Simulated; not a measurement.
# LaCr2Si2C (P4/mmm): melt, quench and glass, part 2 of 4

Aim: pack the atoms of LaCr2Si2C (P4/mmm) at random at 1.08 times the crystal's volume, melt them at 2400 K, quench, and relax to a glass.

DFT PBEsol, scalar-relativistic, plane waves, PAW. The steps go on from the part before.

## (7) Frames from the trajectory

Extended XYZ, with forces in eV/Å:

```xyz
18
Lattice="6.499 0.000 0.000 0.000 6.499 0.000 0.000 0.000 6.499" Properties=species:S:1:pos:R:3:forces:R:3 pbc="T T T" time_fs=80.0 T=1762 dE=4.0876
C     4.639    5.144    2.611    0.705    0.085   -1.201
C    -0.685    3.168    7.070    1.587    0.200    0.109
C     5.570    5.984    5.500    0.100    1.095    1.992
Cr    3.234    3.784    2.288    0.874    1.591    0.238
Cr    1.251    4.216    6.787    0.528    1.029   -0.966
Cr    0.968    5.354    2.964    0.705   -0.683   -3.649
Cr    0.474    1.076    0.048   -2.573    0.697    1.355
Cr    5.526    5.395    0.795    0.523   -1.379    0.668
Cr    5.717   -0.002    3.811   -1.389   -0.779   -2.123
La    2.547    0.998    2.891    0.339    0.268   -1.046
La    3.061    1.414    6.118    0.288   -0.443    0.172
La    5.735    3.217    4.493   -0.565   -0.013    1.377
Si    3.521    4.802    6.469   -0.979   -0.976    0.722
Si    5.548    1.752    2.137   -0.591   -0.470   -2.118
Si    1.935    3.843    4.454    0.374   -1.687   -0.045
Si    0.846    3.129    2.030   -0.452    0.001    1.560
Si    1.003    5.974    5.049    0.523   -0.069    2.813
Si    3.733    5.231    4.176    0.002    1.535    0.144
18
Lattice="6.499 0.000 0.000 0.000 6.499 0.000 0.000 0.000 6.499" Properties=species:S:1:pos:R:3:forces:R:3 pbc="T T T" time_fs=160.0 T=2257 dE=4.4570
C     4.846    5.154    2.509    0.605    1.406    2.838
C    -0.095    3.066    6.534    0.381    0.409    3.197
C     5.685    6.401    6.117   -1.330   -1.254   -1.904
Cr    3.441    4.261    2.046   -2.874   -2.385    0.519
Cr    1.518    4.213    6.705   -3.518   -0.028    0.148
Cr    0.918    5.306    2.856    0.463   -1.096   -1.281
Cr    0.010    1.237    0.370    3.679    1.277   -2.229
Cr    5.818    5.012    0.981    0.619   -0.379   -2.355
Cr    5.434   -0.114    3.915    3.185    1.515    0.519
La    2.700    1.132    3.012   -0.435   -0.558   -0.450
La    3.043    1.388    6.083   -0.131   -0.786    1.964
La    5.677    3.178    4.419    0.681   -0.091   -1.943
Si    3.544    4.415    6.301    3.459    0.219   -0.099
Si    5.293    1.457    2.071   -0.933   -0.119    0.838
Si    2.215    3.562    4.171   -1.488    0.290   -0.223
Si    0.854    2.795    1.994   -0.166    2.780   -0.188
Si    1.021    6.095    5.074   -0.449   -1.083    1.667
Si    3.679    5.314    4.192   -1.748   -0.117   -1.019
18
Lattice="6.499 0.000 0.000 0.000 6.499 0.000 0.000 0.000 6.499" Properties=species:S:1:pos:R:3:forces:R:3 pbc="T T T" time_fs=240.0 T=2668 dE=3.6176
C     4.510    5.443    2.751    1.382   -1.034   -1.519
C     0.279    2.791    6.336    0.674    2.316    0.817
C     5.450    6.270    6.138    1.104    0.000   -0.749
Cr    3.446    3.753    2.245   -0.199    1.584   -0.059
Cr    1.370    4.191    6.828    0.402   -0.886   -0.105
Cr    1.184    5.416    2.959   -0.639   -0.595    0.138
Cr    0.423    1.177    0.294   -1.327   -1.899    2.444
Cr    5.760    5.062    1.035   -1.277    1.255    0.229
Cr    5.442    0.019    4.189   -0.044   -1.177   -0.061
La    2.427    1.094    2.944    1.587   -1.744   -1.039
La    3.175    0.985    6.001   -0.624    0.966    1.820
La    5.624    3.325    4.317   -0.739   -0.102   -0.351
Si    3.592    3.931    6.288    0.597    1.000    1.747
Si    5.373    0.934    1.993    0.416    0.906   -0.191
Si    2.118    3.405    4.303   -0.958    0.481    0.101
Si    0.662    3.045    2.128    0.364    0.472   -0.968
Si    0.868    5.980    5.479   -0.563   -1.983   -1.866
Si    3.408    5.236    4.197   -0.157    0.442   -0.387
18
Lattice="6.499 0.000 0.000 0.000 6.499 0.000 0.000 0.000 6.499" Properties=species:S:1:pos:R:3:forces:R:3 pbc="T T T" time_fs=320.0 T=2383 dE=6.8732
C     4.333    5.327    2.612    0.657   -0.205    1.120
C    -0.209    3.581    6.557    0.261   -2.558   -0.924
C     5.306    6.334    6.091    0.660    0.426   -1.245
Cr    3.236    3.860    2.329   -0.335    1.458   -0.323
Cr    1.363    4.589    6.608    1.407   -0.210   -0.079
Cr    0.753    4.966    2.881    1.002    1.036    0.861
Cr    1.075    1.147    0.336   -3.129   -2.934   -1.171
Cr    5.667    5.090    0.875   -1.533    2.779    1.742
Cr    5.395   -0.169    4.014    0.076   -1.996    1.495
La    2.483    0.857    2.859    0.383    0.106   -1.351
La    3.139    1.526    6.276    1.223   -1.181   -0.654
La    5.640    3.261    4.294   -0.130   -0.304   -0.142
Si    3.596    4.260    6.637    0.884    0.243    0.279
Si    5.514    1.064    2.183    1.109    0.709   -1.736
Si    1.936    3.264    4.089   -0.937    0.037    0.347
Si    0.556    2.955    1.571   -0.271    0.543    2.543
Si    1.383    6.153    4.959   -2.634    0.225    1.009
Si    3.305    4.972    4.521    1.307    1.826   -1.771
18
Lattice="6.499 0.000 0.000 0.000 6.499 0.000 0.000 0.000 6.499" Properties=species:S:1:pos:R:3:forces:R:3 pbc="T T T" time_fs=400.0 T=1830 dE=5.1220
C     5.215    5.137    2.793    0.254   -0.502   -1.239
C    -0.066    3.247    7.060    1.321    0.838   -0.171
C     5.418    7.548    5.776   -1.069   -1.698    0.372
Cr    3.431    4.253    2.647    0.020    1.062   -0.399
Cr    1.414    4.388    6.689    0.524   -0.822   -0.457
Cr    0.663    5.446    2.653   -1.535   -0.488   -0.548
Cr    0.485    0.537    0.192    0.510    1.834    1.689
Cr    5.877    5.466    0.250   -1.031   -1.736    0.520
Cr    5.334   -0.084    4.342    0.027   -0.726    0.150
La    2.488    0.811    2.665    2.577   -1.289    1.674
La    3.061    1.275    6.259   -0.895    0.414   -0.349
La    5.762    2.834    4.289   -0.599    2.422    0.885
Si    3.950    3.947    6.948   -0.147    1.588   -0.743
Si    5.737    1.207    1.829   -0.102    0.273    1.552
Si    1.939    3.592    4.240    0.399    0.824    0.393
Si    1.171    3.002    2.048   -1.725    1.831   -0.095
Si    1.083    6.096    4.920    0.072   -1.762   -2.955
Si    3.303    5.455    4.867    1.400   -2.062   -0.279
18
Lattice="6.499 0.000 0.000 0.000 6.499 0.000 0.000 0.000 6.499" Properties=species:S:1:pos:R:3:forces:R:3 pbc="T T T" time_fs=480.0 T=2509 dE=3.7564
C     4.966    5.532    1.774   -0.616    0.903    3.122
C     0.473    2.595    6.571    1.147    0.815    1.955
C     5.011    6.818    5.438    0.775    1.186    1.804
Cr    3.472    4.615    2.628   -0.323   -0.671   -0.139
Cr    1.685    4.193    6.863   -1.265   -0.250   -2.566
Cr    0.537    5.852    2.421   -0.424   -3.755   -0.259
Cr    0.010    0.833   -0.014   -1.233    0.699    1.806
Cr    5.908    5.202    0.329   -0.565   -2.236   -1.341
Cr    5.302   -0.312    3.810    1.819   -0.899   -3.124
La    2.910    0.846    2.651    0.528   -0.146    0.897
La    2.812    1.000    6.204    0.680   -0.110   -0.231
La    5.876    2.756    4.445   -1.744    0.429    0.872
Si    3.898    3.464    7.013    0.921    2.253   -0.108
Si    6.306    1.307    2.226   -0.261    2.295   -1.232
Si    2.136    3.350    4.397    2.111    1.192    0.791
Si    1.181    3.325    2.343   -1.026    1.503   -0.816
Si    0.877    5.841    5.031    1.427   -1.864   -3.105
Si    3.876    5.031    4.991   -1.950   -1.345    1.673
```

## (8) The quench, with velocities drawn anew

Contents of input.yaml:

```yaml
crystal:
  lattice:
    - [6.499008152, 0.0, 0.0]
    - [0.0, 6.499008152, 0.0]
    - [0.0, 0.0, 6.499008152]
  atoms:
    - { symbol: C, position: [0.7640444652, 0.8512032496, 0.2728892408] }
    - { symbol: C, position: [0.0727630821, 0.3993411342, 0.0111239618] }
    - { symbol: C, position: [0.7710793199, 0.0490146556, 0.8367927301] }
    - { symbol: Cr, position: [0.5342910235, 0.7101756954, 0.4043271952] }
    - { symbol: Cr, position: [0.2593391825, 0.645223739, 0.0560023244] }
    - { symbol: Cr, position: [0.082703487, 0.9004455825, 0.3725716745] }
    - { symbol: Cr, position: [0.0015900634, 0.1281057391, 0.9978540731] }
    - { symbol: Cr, position: [0.9090309674, 0.8005034585, 0.0506026328] }
    - { symbol: Cr, position: [0.8158480635, 0.9519762645, 0.5863011079] }
    - { symbol: La, position: [0.447836119, 0.1301534484, 0.4078560305] }
    - { symbol: La, position: [0.4327492412, 0.153821312, 0.9545355617] }
    - { symbol: La, position: [0.9041562393, 0.4240520991, 0.6839009712] }
    - { symbol: Si, position: [0.5998291497, 0.5330398822, 0.0790462959] }
    - { symbol: Si, position: [0.9703724512, 0.2010840489, 0.3425749195] }
    - { symbol: Si, position: [0.3286371165, 0.5155265731, 0.6766254919] }
    - { symbol: Si, position: [0.1816922292, 0.5116676062, 0.3605627741] }
    - { symbol: Si, position: [0.1350163633, 0.898807621, 0.7740593829] }
    - { symbol: Si, position: [0.5964624024, 0.7741509199, 0.7679946599] }
basis:
  ecutwfc: 420
kpoints:
  mp_grid: { grid: [1, 1, 1] }
hamiltonian:
  xc: pbesol
scf:
  occupations: { method: gaussian, width: 0.1 }
  convergence: { dr2_threshold: 1.0e-06 }
output:
  forces: true
  stress: true
  eigenvalues: true
md:
  timestep: 2.0
  n_steps: 240
  ensemble: nvt_langevin
  friction: 0.04
  temperature: 2400
  initial_velocities: maxwell_boltzmann
  seed: 800933
  temperature_schedule: [{ n_steps: 240, end_temperature: 300 }]
```

The run is started by

```console
> dft run input.yaml --threads 8 --pin off --max-ram 14336MiB --backend cpu --events-out ev --progress --plain --runs-dir out
```

The log of the run, cut to the lines that bear on the results:

```text
Warning: md: disabling space-group detection — thermal motion breaks the input geometry's symmetry, so no spatial operation reduces the k-mesh or symmetrises the density; time reversal is kept, so that k and −k are solved as one point where they differ and the mesh holds both, and exact [...]
Warning: scf.convergence.dr2_threshold = 1e-6 eV is looser than this run's default, which is 1e-7 eV or tighter. The error in the forces grows as the threshold's square root, so leave the key out unless less accurate forces are enough
Warning: output.stress: scf.convergence.dr2_threshold = 1e-6 eV is looser than the 1.8e-9 eV advised for a printed stress (1e-10 eV for each atom of the cell: 18). What an SCF threshold leaves in a stress goes as its square root, and in the free energy as the threshold itself, and one [...]
Warning: RAYON_NUM_THREADS=8 ignored (pool sized by the plan → 8); use --threads N
[...]
md step     0: t =     0.00 fs  T =  2266.7 K (target 2400.0 K)  F+E_penalty+E_count = -43042.09238868 eV  E_kin = 5.273808 eV  P_inst = 9.3825 GPa  (8 SCF iters)
[...]
md step     9: t =    18.00 fs  T =  2285.8 K (target 2325.6 K)  F+E_penalty+E_count = -43043.25912472 eV  E_kin = 5.318234 eV  P_inst = 10.7157 GPa  (5 SCF iters)
[...]
md step    18: t =    36.00 fs  T =  3148.5 K (target 2246.9 K)  F+E_penalty+E_count = -43044.03180012 eV  E_kin = 7.325619 eV  P_inst = 10.9193 GPa  (5 SCF iters)
[...]
md step    27: t =    54.00 fs  T =  2026.9 K (target 2168.1 K)  F+E_penalty+E_count = -43043.54950546 eV  E_kin = 4.715838 eV  P_inst = 10.6859 GPa  (6 SCF iters)
[...]
md step    36: t =    72.00 fs  T =  1878.0 K (target 2089.4 K)  F+E_penalty+E_count = -43042.91143072 eV  E_kin = 4.369413 eV  P_inst = 7.6829 GPa  (5 SCF iters)
md step    37: t =    74.00 fs  T =  1865.2 K (target 2080.6 K)  F+E_penalty+E_count = -43042.82802018 eV  E_kin = 4.339836 eV  P_inst = 7.3514 GPa  (6 SCF iters)
```

## (9) The log goes on: quench, thermostat set-point from 2400 to 300 K

The log, continued, cut to the lines that bear on the results:

```text
md step    38: t =    76.00 fs  T =  1903.7 K (target 2071.9 K)  F+E_penalty+E_count = -43042.84869600 eV  E_kin = 4.429366 eV  P_inst = 6.8888 GPa  (6 SCF iters)
[...]
md step    67: t =   134.00 fs  T =  2421.0 K (target 1818.1 K)  F+E_penalty+E_count = -43043.37333180 eV  E_kin = 5.633000 eV  P_inst = 2.9039 GPa  (5 SCF iters)
[...]
md step   125: t =   250.00 fs  T =  1501.8 K (target 1310.6 K)  F+E_penalty+E_count = -43044.64355859 eV  E_kin = 3.494305 eV  P_inst = 5.8514 GPa  (5 SCF iters)
[...]
md step   154: t =   308.00 fs  T =   854.0 K (target 1056.9 K)  F+E_penalty+E_count = -43045.66733840 eV  E_kin = 1.987098 eV  P_inst = 2.9379 GPa  (5 SCF iters)
md step   155: t =   310.00 fs  T =   856.0 K (target 1048.1 K)  F+E_penalty+E_count = -43045.71168860 eV  E_kin = 1.991705 eV  P_inst = 2.9293 GPa  (5 SCF iters)
```

## (10) More of the same log: quench, thermostat set-point from 2400 to 300 K

Output, continued, cut to the lines that bear on the results:

```text
md step   156: t =   312.00 fs  T =   733.4 K (target 1039.4 K)  F+E_penalty+E_count = -43045.79149432 eV  E_kin = 1.706448 eV  P_inst = 2.7252 GPa  (5 SCF iters)
[...]
md step   177: t =   354.00 fs  T =  1110.9 K (target 855.6 K)  F+E_penalty+E_count = -43045.74587982 eV  E_kin = 2.584703 eV  P_inst = 3.8692 GPa  (5 SCF iters)
[...]
  atom   7  Cr    -1.42688525    -0.22268674    -0.59556317
  atom   8  Cr     0.24795494    -0.25143544     0.55559060
[...]
--- Stress (GPa, compression-positive) ---
        0.333370       1.424785      -1.464355
        1.424791       0.322453       2.921722
       -1.464356       2.921724      -1.432035
  P = ⅓ Tr σ = -0.2587 GPa (-2.587 kbar)
--- Band table (eV) ---
[...]
--- MD trajectory: 240 steps, t = 0.0 → 480.0 fs ---
  final state: T = 485.1 K   F+E_penalty+E_count = -43046.65476494 eV   E_kin = 1.128576 eV
```

Run time: 2.5 min. Hardware: 8 threads of Arm Neoverse V2, shared host; peak memory 0.46 GiB.

## (11) What the atoms did

The trajectory, every 10 steps (energies from step 0); msd is the mean square displacement from the start, the centre of mass held:

| time (fs) | T (K) | potential energy change (meV/atom) | pressure (GPa) | msd C (Å²) | msd Si (Å²) | msd Cr (Å²) | msd La (Å²) |
| --- | --- | --- | --- | --- | --- | --- | --- |
| 0.0 | 2267 | 0.0 | 9.4 | 0.000 | 0.000 | 0.000 | 0.000 |
| 20.0 | 2429 | -64.5 | 10.9 | 0.079 | 0.057 | 0.028 | 0.017 |
| 40.0 | 2829 | -115.7 | 10.2 | 0.160 | 0.069 | 0.092 | 0.043 |
| 60.0 | 2314 | -90.5 | 9.7 | 0.233 | 0.123 | 0.155 | 0.053 |
| 80.0 | 1763 | -57.1 | 5.5 | 0.164 | 0.170 | 0.183 | 0.055 |
| 100.0 | 2234 | -45.6 | 7.9 | 0.142 | 0.169 | 0.213 | 0.060 |
| 120.0 | 1913 | -55.0 | 3.9 | 0.195 | 0.201 | 0.251 | 0.058 |
| 140.0 | 2284 | -85.7 | 3.0 | 0.240 | 0.323 | 0.280 | 0.047 |
| 160.0 | 1263 | -57.9 | 4.6 | 0.198 | 0.406 | 0.259 | 0.044 |
| 180.0 | 1289 | -102.8 | 4.1 | 0.284 | 0.356 | 0.236 | 0.039 |
| 200.0 | 1723 | -151.8 | 4.0 | 0.253 | 0.300 | 0.221 | 0.035 |
| 220.0 | 1463 | -150.2 | 5.0 | 0.145 | 0.375 | 0.219 | 0.040 |
| 240.0 | 1482 | -126.4 | 6.9 | 0.176 | 0.397 | 0.228 | 0.069 |
| 260.0 | 1119 | -148.8 | 3.9 | 0.215 | 0.366 | 0.232 | 0.078 |
| 280.0 | 895 | -179.6 | 2.4 | 0.292 | 0.397 | 0.270 | 0.107 |
| 300.0 | 1012 | -193.4 | 2.9 | 0.430 | 0.421 | 0.307 | 0.120 |
| 320.0 | 1028 | -217.6 | 2.7 | 0.383 | 0.449 | 0.353 | 0.133 |
| 340.0 | 998 | -224.2 | 3.6 | 0.392 | 0.415 | 0.392 | 0.139 |
| 360.0 | 893 | -202.7 | 2.1 | 0.541 | 0.485 | 0.458 | 0.155 |
| 380.0 | 664 | -179.9 | 0.5 | 0.617 | 0.581 | 0.521 | 0.162 |
| 400.0 | 806 | -206.4 | 2.6 | 0.730 | 0.591 | 0.505 | 0.163 |
| 420.0 | 414 | -211.4 | -0.1 | 0.771 | 0.575 | 0.457 | 0.156 |
| 440.0 | 753 | -261.3 | 0.2 | 0.681 | 0.558 | 0.447 | 0.175 |
| 460.0 | 449 | -254.3 | 0.9 | 0.608 | 0.504 | 0.478 | 0.197 |
| 480.0 | 485 | -253.5 | 0.2 | 0.586 | 0.467 | 0.470 | 0.210 |

time (fs), T (K) and a bar:
```
      0.0       2267 ########################
     20.0       2429 ##########################
     42.0       2706 ##############################
     62.0       2361 #########################
     84.0       1997 #####################
    104.0       1919 ####################
    126.0       2214 #######################
    146.0       1609 ###############
    166.0       1498 ##############
    188.0        865 ######
    208.0       1678 ################
    230.0       1709 #################
    250.0       1502 ##############
    272.0       1184 ##########
    292.0       1014 ########
    314.0        974 #######
    334.0        849 #####
    354.0       1111 #########
    376.0        583 ##
    396.0        677 ###
    418.0        443 
    438.0        751 ####
    460.0        449 
    480.0        485 #
```

Bonds that form or break, judged by distance (formed within 1.15 times the sum of covalent radii and held on average over 12 fs, broken when stretched by half; pairs already stretched at the start don't count as bonds):

| time (fs) | bond | event |
| --- | --- | --- |
| 58.0 | C1–Si13 | forms |
| 74.0 | C2–Si16 | forms |
| 118.0 | C3–Si18 | breaks |
| 142.0 | Si13–Si18 | breaks |
| 160.0 | Si17–Si18 | forms |
| 210.0 | Si13–Si14 | forms |
| 292.0 | C3–Si17 | forms |
| 298.0 | C2–Si14 | forms |
| 380.0 | Si13–Si16 | forms |

Pair distribution over the second half of the run:

| r (Å) | g Cr–Cr | g Cr–Si | g Si–Si |
| --- | --- | --- | --- |
| 0.68 | 0.00 | 0.00 | 0.00 |
| 0.84 | 0.00 | 0.00 | 0.00 |
| 1.00 | 0.00 | 0.00 | 0.00 |
| 1.16 | 0.00 | 0.00 | 0.00 |
| 1.32 | 0.00 | 0.00 | 0.00 |
| 1.48 | 0.00 | 0.00 | 0.00 |
| 1.64 | 0.00 | 0.00 | 0.00 |
| 1.80 | 0.00 | 0.00 | 0.00 |
| 1.96 | 0.25 | 0.00 | 0.04 |
| 2.12 | 1.35 | 0.35 | 0.55 |
| 2.28 | 1.04 | 3.20 | 1.89 |
| 2.44 | 1.59 | 4.31 | 3.25 |
| 2.60 | 3.12 | 2.58 | 2.71 |
| 2.76 | 1.95 | 1.04 | 1.24 |
| 2.92 | 1.90 | 0.60 | 0.71 |
| 3.08 | 2.13 | 0.36 | 0.41 |


| pair | peak (Å) | height | minimum (Å) | neighbours |
| --- | --- | --- | --- | --- |
| Cr–Cr | 2.60 | 3.1 | - | - |
| Cr–Si | 2.36 | 4.7 | - | - |
| Si–Si | 2.44 | 3.2 | - | - |

[end of part 2 of 4]
